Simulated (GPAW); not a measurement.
# MoPd (R-3m) in GPAW: phonons with PBE

Aim: the phonons of MoPd with PBE.

Program: GPAW 26.7.0. These are calculated values, not measurements. Logs are shortened: lines on timing, memory, paths and dates and some standing lists are left out, and cuts for length are marked. The log counts tension as positive stress, the text compression.

## (1) The crystal as given

The structure is trigonal, space group R-3m (No. 166). The conventional cell has a = 2.775 Å, b = 2.775 Å, c = 13.934 Å, α = 90.00°, β = 90.00°, γ = 120.00°. Pd (site symmetry -3m) is surrounded by 6 Pd at 2.78 Å and 6 Mo at 2.82 Å. Around Mo (site symmetry -3m) lie 6 Mo at 2.78 Å and 6 Pd at 2.82 Å.

The cell comes from a database or a generator and needn't be the stable form of this composition.

## (2) Phonons, PBE

The input, run.py:

```python
import json
import numpy as np
from ase import Atoms
from ase.constraints import FixSymmetry
from ase.filters import FrechetCellFilter
from ase.io import read, write
from ase.optimize import BFGS
from phonopy import Phonopy
from phonopy.structure.atoms import PhonopyAtoms
from gpaw import GPAW, PW

atoms = read('POSCAR')

calc = GPAW(mode=PW(600),
            xc='PBE',
            kpts={'size': (8, 8, 8), 'gamma': True},
            occupations={'name': 'fermi-dirac', 'width': 0.05},
            nbands=28,
            convergence={'density': 1e-06, 'eigenstates': 1e-09},
            maxiter=150,
            txt='gpaw.txt')
atoms.calc = calc
atoms.set_constraint(FixSymmetry(atoms))
BFGS(FrechetCellFilter(atoms), trajectory='relax.traj', logfile='-').run(fmax=0.005, steps=40)
atoms.set_constraint()
energy = atoms.get_potential_energy()
forces = atoms.get_forces()
stress = atoms.get_stress()
calc.write('gs.gpw')
write('result.traj', atoms)
print('Cell:', atoms.cell.cellpar().round(4))
print(atoms.get_scaled_positions().round(5))

def force_constants(scale):
    unit = PhonopyAtoms(symbols=atoms.get_chemical_symbols(), cell=atoms.cell[:] * scale**(1 / 3),
                        scaled_positions=atoms.get_scaled_positions())
    ph = Phonopy(unit, supercell_matrix=np.diag([1, 1, 1]), primitive_matrix=np.eye(3), symprec=1e-4)
    ph.generate_displacements(distance=0.02)
    forces = []
    for i, sc in enumerate(ph.supercells_with_displacements):
        a = Atoms(sc.symbols, cell=sc.cell, scaled_positions=sc.scaled_positions, pbc=True)
        c = GPAW(mode=PW(510),
                 xc='PBE',
                 kpts={'size': (8, 8, 8), 'gamma': True},
                 occupations={'name': 'fermi-dirac', 'width': 0.05},
                 nbands=28,
                 convergence={'density': 1e-06, 'eigenstates': 1e-09},
                 maxiter=150,
                 txt=f'disp-{scale:.3f}-{i:02d}.txt')
        a.calc = c
        f = a.get_forces()
        forces.append(f - f.mean(axis=0))
        print(f'displacement {i}: drift', f.mean(axis=0).round(5), flush=True)
    ph.forces = forces
    ph.produce_force_constants()
    ph.symmetrize_force_constants()
    return ph

qpoints = [[0.0, 0.0, 0.0]]
results = {}
for scale in [1.0]:
    ph = force_constants(scale)
    ph.run_qpoints(qpoints)
    nu = ph.qpoints.frequencies * 33.35641  # THz to cm^-1
    results[f'{scale:.3f}'] = nu.tolist()
    for qp, f in zip(qpoints, nu):
        print(scale, np.round(qp, 4), f.round(2))
json.dump(results, open('phonons.json', 'w'))
```

The input, POSCAR:

```
MoPd
1.0
    1.3876679665      0.8011704740      4.6447711807
   -1.3876679665      0.8011704740      4.6447711807
    0.0000000000     -1.6023409480      4.6447711807
Pd Mo
1 1
Direct
    0.5000000000      0.5000000000      0.5000000000
    0.0000000000      0.0000000000      0.0000000000
```

Potentials or basis: GPAW PAW data sets (gpaw-data 1.2.1), pw.

Started as:

```bash
$ OMP_NUM_THREADS=1 python run.py
```

gpaw.txt:

```text
__  _  _
 | _ |_)|_||  |
 |__||  | ||/\| - 26.7.0

Input parameters:
  mode=PW(ecut=600.0),
  convergence={'density': 1e-06, 'eigenstates': 1e-09},
  kpts=MonkhorstPack(size=(8, 8, 8), gamma=True),
  maxiter=150,
  nbands=28,
  occupations=Occupations(name='fermi-dirac', width=0.05),
  xc=XC(name='PBE')

Diagonalizing LCAO Hamiltonian
Converting LCAO to pw mode

       Pd

       Mo

Atoms  # Å, Bohr magnetons
|   | symbol |        x |         y |        z |    initial magnetic moments |
|---|--------|----------|-----------|----------|-----------------------------|
| 0 |     Pd | 0.000000 | -0.000000 | 6.967157 | ( 0.0000,  0.0000,  0.0000) |
| 1 |     Mo | 0.000000 | -0.000000 | 0.000000 | ( 0.0000,  0.0000,  0.0000) |

Unit cell  # Å
| periodic |         x |         y |        z |  lengths |    angles |
|----------|-----------|-----------|----------|----------|-----------|
|      yes |  1.387668 |  0.801170 | 4.644771 | 4.913389 | 32.810076 |
|      yes | -1.387668 |  0.801170 | 4.644771 | 4.913389 | 32.810076 |
|      yes |  0.000000 | -1.602341 | 4.644771 | 4.913389 | 32.810076 |

Number of symmetries: 12
Symmetry operations  # r_c * U_cc + t_c -> r_c
|    | kind |            matrix            |
|----|------|------------------------------|
|  0 |  E   |  1, 0, 0,  0, 1, 0,  0, 0, 1 |
|  1 |  σ   |  1, 0, 0,  0, 0, 1,  0, 1, 0 |
|  2 |  σ   |  0, 1, 0,  1, 0, 0,  0, 0, 1 |
|  3 |  C3  |  0, 1, 0,  0, 0, 1,  1, 0, 0 |
|  4 |  C3  |  0, 0, 1,  1, 0, 0,  0, 1, 0 |
|  5 |  σ   |  0, 0, 1,  0, 1, 0,  1, 0, 0 |
|  6 |  C2  |  0, 0,-1,  0,-1, 0, -1, 0, 0 |
|  7 |  S6  |  0, 0,-1, -1, 0, 0,  0,-1, 0 |
[... 178 lines left out ...]
|          8 |         6.022 |     2.000 |
|          9 |         8.251 |     2.000 |
|         10 |         8.251 |     2.000 |
|         11 |         8.947 |     2.000 |
|         12 |         9.140 |     2.000 |
|         13 |         9.140 |     2.000 |
[... 8 lines left out ...]
|         22 |        31.095 |     0.000 |
|         23 |        31.095 |     0.000 |
|        ... |               |           |
|         27 |        36.112 |     0.000 |

No gap
No difference between direct/indirect transitions

Stress tensor  # eV/Ang^3
|        x |        y |        z |
|----------|----------|----------|
| 0.012764 | 0.000000 | 0.000000 |
| 0.000000 | 0.012764 | 0.000000 |
| 0.000000 | 0.000000 | 0.001623 |

Forces  # eV/Ang
|       x |       y |        z |
|---------|---------|----------|
| 0.00000 | 0.00000 | -0.00000 |  # Pd   0
| 0.00000 | 0.00000 | -0.00000 |  # Mo   1

Interpolating wave functions to new cell

       Pd

       Mo

Atoms  # Å, Bohr magnetons
|   | symbol |        x |         y |        z |    initial magnetic moments |
|---|--------|----------|-----------|----------|-----------------------------|
| 0 |     Pd | 0.000000 | -0.000000 | 6.965906 | ( 0.0000,  0.0000,  0.0000) |
| 1 |     Mo | 0.000000 | -0.000000 | 0.000000 | ( 0.0000,  0.0000,  0.0000) |

Unit cell  # Å
| periodic |         x |         y |        z |  lengths |    angles |
|----------|-----------|-----------|----------|----------|-----------|
|      yes |  1.385709 |  0.800040 | 4.643937 | 4.911864 | 32.772926 |
|      yes | -1.385709 |  0.800040 | 4.643937 | 4.911864 | 32.772926 |
|      yes |  0.000000 | -1.600079 | 4.643937 | 4.911864 | 32.772926 |
[... 206 lines left out ...]
No gap
No difference between direct/indirect transitions

Stress tensor  # eV/Ang^3
|         x |         y |         z |
|-----------|-----------|-----------|
|  0.007866 | -0.000000 |  0.000000 |
|  0.000000 |  0.007866 |  0.000000 |
| -0.000000 |  0.000000 | -0.000850 |

Forces  # eV/Ang
|        x |        y |        z |
|----------|----------|----------|
| -0.00000 | -0.00000 | -0.00000 |  # Pd   0
|  0.00000 |  0.00000 |  0.00000 |  # Mo   1

Interpolating wave functions to new cell

       Pd

       Mo

Atoms  # Å, Bohr magnetons
|   | symbol |        x |         y |        z |    initial magnetic moments |
|---|--------|----------|-----------|----------|-----------------------------|
| 0 |     Pd | 0.000000 | -0.000000 | 6.967479 | ( 0.0000,  0.0000,  0.0000) |
| 1 |     Mo | 0.000000 | -0.000000 | 0.000000 | ( 0.0000,  0.0000,  0.0000) |

Unit cell  # Å
| periodic |         x |         y |        z |  lengths |    angles |
|----------|-----------|-----------|----------|----------|-----------|
|      yes |  1.382537 |  0.798208 | 4.644986 | 4.911663 | 32.697155 |
|      yes | -1.382537 |  0.798208 | 4.644986 | 4.911663 | 32.697155 |
|      yes |  0.000000 | -1.596416 | 4.644986 | 4.911663 | 32.697155 |
[... 188 lines left out ...]
|          8 |         6.096 |     2.000 |
|          9 |         8.343 |     2.000 |
|         10 |         8.343 |     2.000 |
|         11 |         9.017 |     2.000 |
|         12 |         9.261 |     2.000 |
|         13 |         9.261 |     2.000 |
[... 8 lines left out ...]
|         22 |        31.322 |     0.000 |
|         23 |        31.322 |     0.000 |
|        ... |               |           |
|         27 |        36.308 |     0.000 |

No gap
No difference between direct/indirect transitions

Stress tensor  # eV/Ang^3
|        x |         y |         z |
|----------|-----------|-----------|
| 0.000125 |  0.000000 |  0.000000 |
| 0.000000 |  0.000125 |  0.000000 |
| 0.000000 | -0.000000 | -0.003656 |

Forces  # eV/Ang
|       x |       y |       z |
|---------|---------|---------|
| 0.00000 | 0.00000 | 0.00000 |  # Pd   0
| 0.00000 | 0.00000 | 0.00000 |  # Mo   1

Interpolating wave functions to new cell

       Pd

       Mo

Atoms  # Å, Bohr magnetons
|   | symbol |        x |         y |        z |    initial magnetic moments |
|---|--------|----------|-----------|----------|-----------------------------|
| 0 |     Pd | 0.000000 | -0.000000 | 6.970374 | ( 0.0000,  0.0000,  0.0000) |
| 1 |     Mo | 0.000000 | -0.000000 | 0.000000 | ( 0.0000,  0.0000,  0.0000) |

Unit cell  # Å
| periodic |         x |         y |        z |  lengths |    angles |
|----------|-----------|-----------|----------|----------|-----------|
|      yes |  1.382309 |  0.798077 | 4.646916 | 4.913403 | 32.679720 |
|      yes | -1.382309 |  0.798077 | 4.646916 | 4.913403 | 32.679720 |
|      yes |  0.000000 | -1.596153 | 4.646916 | 4.913403 | 32.679720 |
[... 205 lines left out ...]
No gap
No difference between direct/indirect transitions

Stress tensor  # eV/Ang^3
|         x |         y |         z |
|-----------|-----------|-----------|
| -0.000144 | -0.000000 | -0.000000 |
| -0.000000 | -0.000144 | -0.000000 |
| -0.000000 | -0.000000 | -0.002874 |

Forces  # eV/Ang
|        x |       y |       z |
|----------|---------|---------|
|  0.00000 | 0.00000 | 0.00000 |  # Pd   0
| -0.00000 | 0.00000 | 0.00000 |  # Mo   1

Interpolating wave functions to new cell

       Pd

       Mo

Atoms  # Å, Bohr magnetons
|   | symbol |        x |         y |        z |    initial magnetic moments |
|---|--------|----------|-----------|----------|-----------------------------|
| 0 |     Pd | 0.000000 | -0.000000 | 6.979376 | ( 0.0000,  0.0000,  0.0000) |
| 1 |     Mo | 0.000000 | -0.000000 | 0.000000 | ( 0.0000,  0.0000,  0.0000) |

Unit cell  # Å
| periodic |         x |         y |        z |  lengths |    angles |
|----------|-----------|-----------|----------|----------|-----------|
|      yes |  1.381956 |  0.797873 | 4.652917 | 4.918947 | 32.633284 |
|      yes | -1.381956 |  0.797873 | 4.652917 | 4.918947 | 32.633284 |
|      yes |  0.000000 | -1.595745 | 4.652917 | 4.918947 | 32.633284 |
[... 150 lines left out ...]
SCF iterations
|iter     | |      energy | eigst |  dens |
|---------|-|-------------|-------|-------|
|iter:   1| |  -14.946298 | -2.87 |       |
|iter:   2| |  -14.946266 | -5.60 | -3.03 |
|iter:   3| |  -14.946265c| -5.24 | -3.07 |
|iter:   4| |  -14.946158c| -5.68 | -3.20 |
|iter:   5| |  -14.946137c| -6.28 | -3.34 |
|iter:   6| |  -14.946136c| -7.03 | -3.91 |
|iter:   7| |  -14.946136c| -7.81 | -4.35 |
|iter:   8| |  -14.946136c| -8.85 | -5.06 |
|iter:   9| |  -14.946136c| -9.43c| -5.88 |
|iter:  10| |  -14.946136c| -9.86c| -6.17c|

Converged in 10 steps
Energy contributions relative to reference atoms: (reference = -247361.563350)

Energy contributions:
  Kinetic:         -19.151410
  Coulomb:           8.569362
  Zero:             -0.389993
  External:          0.000000
  Xc:               -3.961480
  Entropy:          -0.025231
  Spinorbit:         0.000000
  ----------------------------
  Free energy:     -14.958751
  Extrapolated:    -14.946136

dipole moment: (-10.329543, 5.963764, -17.389304)  # |e|*Ang

Fermi level: 11.573
Eigenvalues  # (at kpt = [0.000, 0.000, 0.000])
| band index |      eig [eV] | occ [0-2] |
|------------|---------------|-----------|
|          0 |       -49.510 |     2.000 |
|        ... |               |           |
|          8 |         6.088 |     2.000 |
|          9 |         8.335 |     2.000 |
|         10 |         8.335 |     2.000 |
|         11 |         8.989 |     2.000 |
|         12 |         9.262 |     2.000 |
|         13 |         9.262 |     2.000 |
[... 13 lines left out ...]
No gap
No difference between direct/indirect transitions

Stress tensor  # eV/Ang^3
|         x |         y |         z |
|-----------|-----------|-----------|
| -0.000086 |  0.000000 |  0.000000 |
|  0.000000 | -0.000086 | -0.000000 |
| -0.000000 |  0.000000 | -0.000083 |

Forces  # eV/Ang
|        x |       y |       z |
|----------|---------|---------|
|  0.00000 | 0.00000 | 0.00000 |  # Pd   0
| -0.00000 | 0.00000 | 0.00000 |  # Mo   1

# Writing to gs.gpw (mode='')
```

It took 11 min on 1 thread of AMD EPYC 7R43 (Zen 3), shared host; peak memory 0.41 GiB.

Results:

```
Free energy                            : -14.9588 eV
Relaxed volume                         : 15.39 Å³/atom
Relaxed cell                           : a = 4.919 Å, b = 4.919 Å, c = 4.919 Å, α = 32.63°, β = 32.63°, γ = 32.63°
Space group after relaxing (to 0.05 Å) : R-3m (No. 166)
Pressure after relaxing                : 0.0 GPa
Band gap on the k mesh                 : none (metal or under the smearing width)
Highest phonon frequency at Γ          : 191 cm⁻¹
```

Final structure:
```xyz
2
Lattice="1.3820 0.7979 4.6529 -1.3820 0.7979 4.6529 0.0000 -1.5957 4.6529" Properties=species:S:1:pos:R:3 pbc="T T T"
Pd    0.0000    0.0000    6.9794
Mo    0.0000    0.0000    0.0000
```

Phonon frequencies in cm⁻¹ (negative: imaginary):
```tsv
q point	frequencies
(0.000, 0.000, 0.000)	0 0 0 88 88 191
```

Caveat: the cutoff is short for stress and forces, so pressures can be off by a GPa or more; the program warned that so skewed a cell can give wrong results.
